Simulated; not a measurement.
# Sc2In: structure types compared, part 3 of 3

Aim: relax 2 candidate structures of Sc2In by the same steps and rank them by energy.

DFT PBE, scalar-relativistic, plane waves, PAW.

### Step 9. Relaxing cell and atoms (candidate B)

File input.yaml:

```yaml
crystal:
  lattice:
    - [6.1518794031, 0.0, 0.0]
    - [0.0, 6.1518794031, 0.0]
    - [0.0, 0.0, 4.891177827]
  atoms:
    - { symbol: Sc, position: [0.322388899, 0.322388899, 0.0] }
    - { symbol: Sc, position: [0.177611101, 0.822388899, 0.5] }
    - { symbol: Sc, position: [0.677611101, 0.677611101, 0.0] }
    - { symbol: Sc, position: [0.822388899, 0.177611101, 0.5] }
    - { symbol: In, position: [0.0, 0.0, 0.0] }
    - { symbol: In, position: [0.5, 0.5, 0.5] }
basis:
  ecutwfc: 420
kpoints:
  mp_grid: { grid: [6, 6, 8] }
hamiltonian:
  xc: pbe
scf:
  occupations: { method: gaussian, width: 0.1 }
output:
  forces: true
  stress: true
  eigenvalues: true
relax:
  adjacent_minimum: "off"
  f_tol: 0.01
  max_steps: 80
  cell: { stress_tol: 0.05 }
```

Run with:

```console
> dft run input.yaml --threads 1 --pin off --max-ram 2560MiB --backend cpu --events-out ev --progress --plain --runs-dir out
```

Output (excerpt; [...] marks lines left out):

```text
Warning: RAYON_NUM_THREADS=1 ignored (pool sized by the plan → 1); use --threads N
[...]
Pseudopotentials: kind: paw
Pseudopotential: Sc, paw, valence charge 11, recommended cutoff 420 eV (normal), Sc.paw
Pseudopotential: In, paw, valence charge 13, recommended cutoff 420 eV (normal), In.paw
Functional definition: PBE
[...]
Crystal: 6 atoms, lattice volume = 185.110 Å³
[...]
    - [5.197309915060276e-35, 6.158746862830698, 0.0]
    - [0.0, 0.0, 4.880344456528378]
  atoms:
    - { symbol: Sc, position: [0.32216696173889386, 0.32216696173889386, 0.0] }
    - { symbol: Sc, position: [0.17783303826110616, 0.8221669617388939, 0.4999999999999999] }
    - { symbol: Sc, position: [0.6778330382611062, 0.6778330382611062, 0.0] }
    - { symbol: Sc, position: [0.8221669617388939, 0.17783303826110616, 0.4999999999999999] }
    - { symbol: In, position: [-1.762391785409777e-20, 5.874639284699252e-21, 0.0] }
    - { symbol: In, position: [0.5, 0.5, 0.4999999999999999] }
```

Run time: 1.7 min. Hardware: 1 thread of Intel Xeon Platinum 8259CL at 2.50GHz (Skylake/Cascade Lake), shared host; peak memory 0.68 GiB.

Relaxation path:

| step | energy from step 1 (eV/cell) | largest force component (eV/Å) | pressure (GPa) | volume (Å³) |
| --- | --- | --- | --- | --- |
| 1 | 0.0000 | 0.0011 | -0.01 | 185.11 |
| 2 | -0.0004 | 0.0040 | 0.01 | 185.11 |
| 3 | -0.0003 | 0.0040 | 0.01 | 185.11 |

Step 1 is the start. Step 3 repeats the geometry before it on a plane-wave basis chosen anew for that cell, so its energy need not be comparable with the rows above.

|  | before | after | change |
| --- | --- | --- | --- |
| a (Å) | 6.152 | 6.159 | +0.1 % |
| b (Å) | 6.152 | 6.159 | +0.1 % |
| c (Å) | 4.891 | 4.880 | -0.2 % |
| volume (Å³/atom) | 30.85 | 30.85 | 0.0 % |
| shortest distance (Å) | 2.805 | 2.806 | 0.0 % |
| space group (0.01 Å) | P4_2/mnm | P4_2/mnm | same |

Forces and stress were held to the start's 16 operations: a distortion of lower symmetry was not tested.

### Step 10. What came out

What follows sums up all 3 parts.

Formation energies count from the elements, computed with the same settings in runs not shown here.

```
candidate                                                                start  space group at the end  atoms  volume (Å³/atom)  energy above the lowest (meV/atom)  gap on the mesh (eV)  formation energy (eV/atom)
        A  structure listed in a database for this formula (P6_3/mmc, No. 194)                P6_3/mmc      6             23.25                                 0.0                  0.00                      -0.381
        B                                      rutile type (P4_2/mnm, No. 136)                P4_2/mnm      6             30.85                               666.6                  0.00                      +0.285
```

In words: The lowest is A, in P6_3/mmc; B follows 667 meV/atom higher. Other structures, not tried here, may lie lower. With -0.38 eV/atom the lowest lies under the elements, which doesn't yet make it stable against other compounds of them.
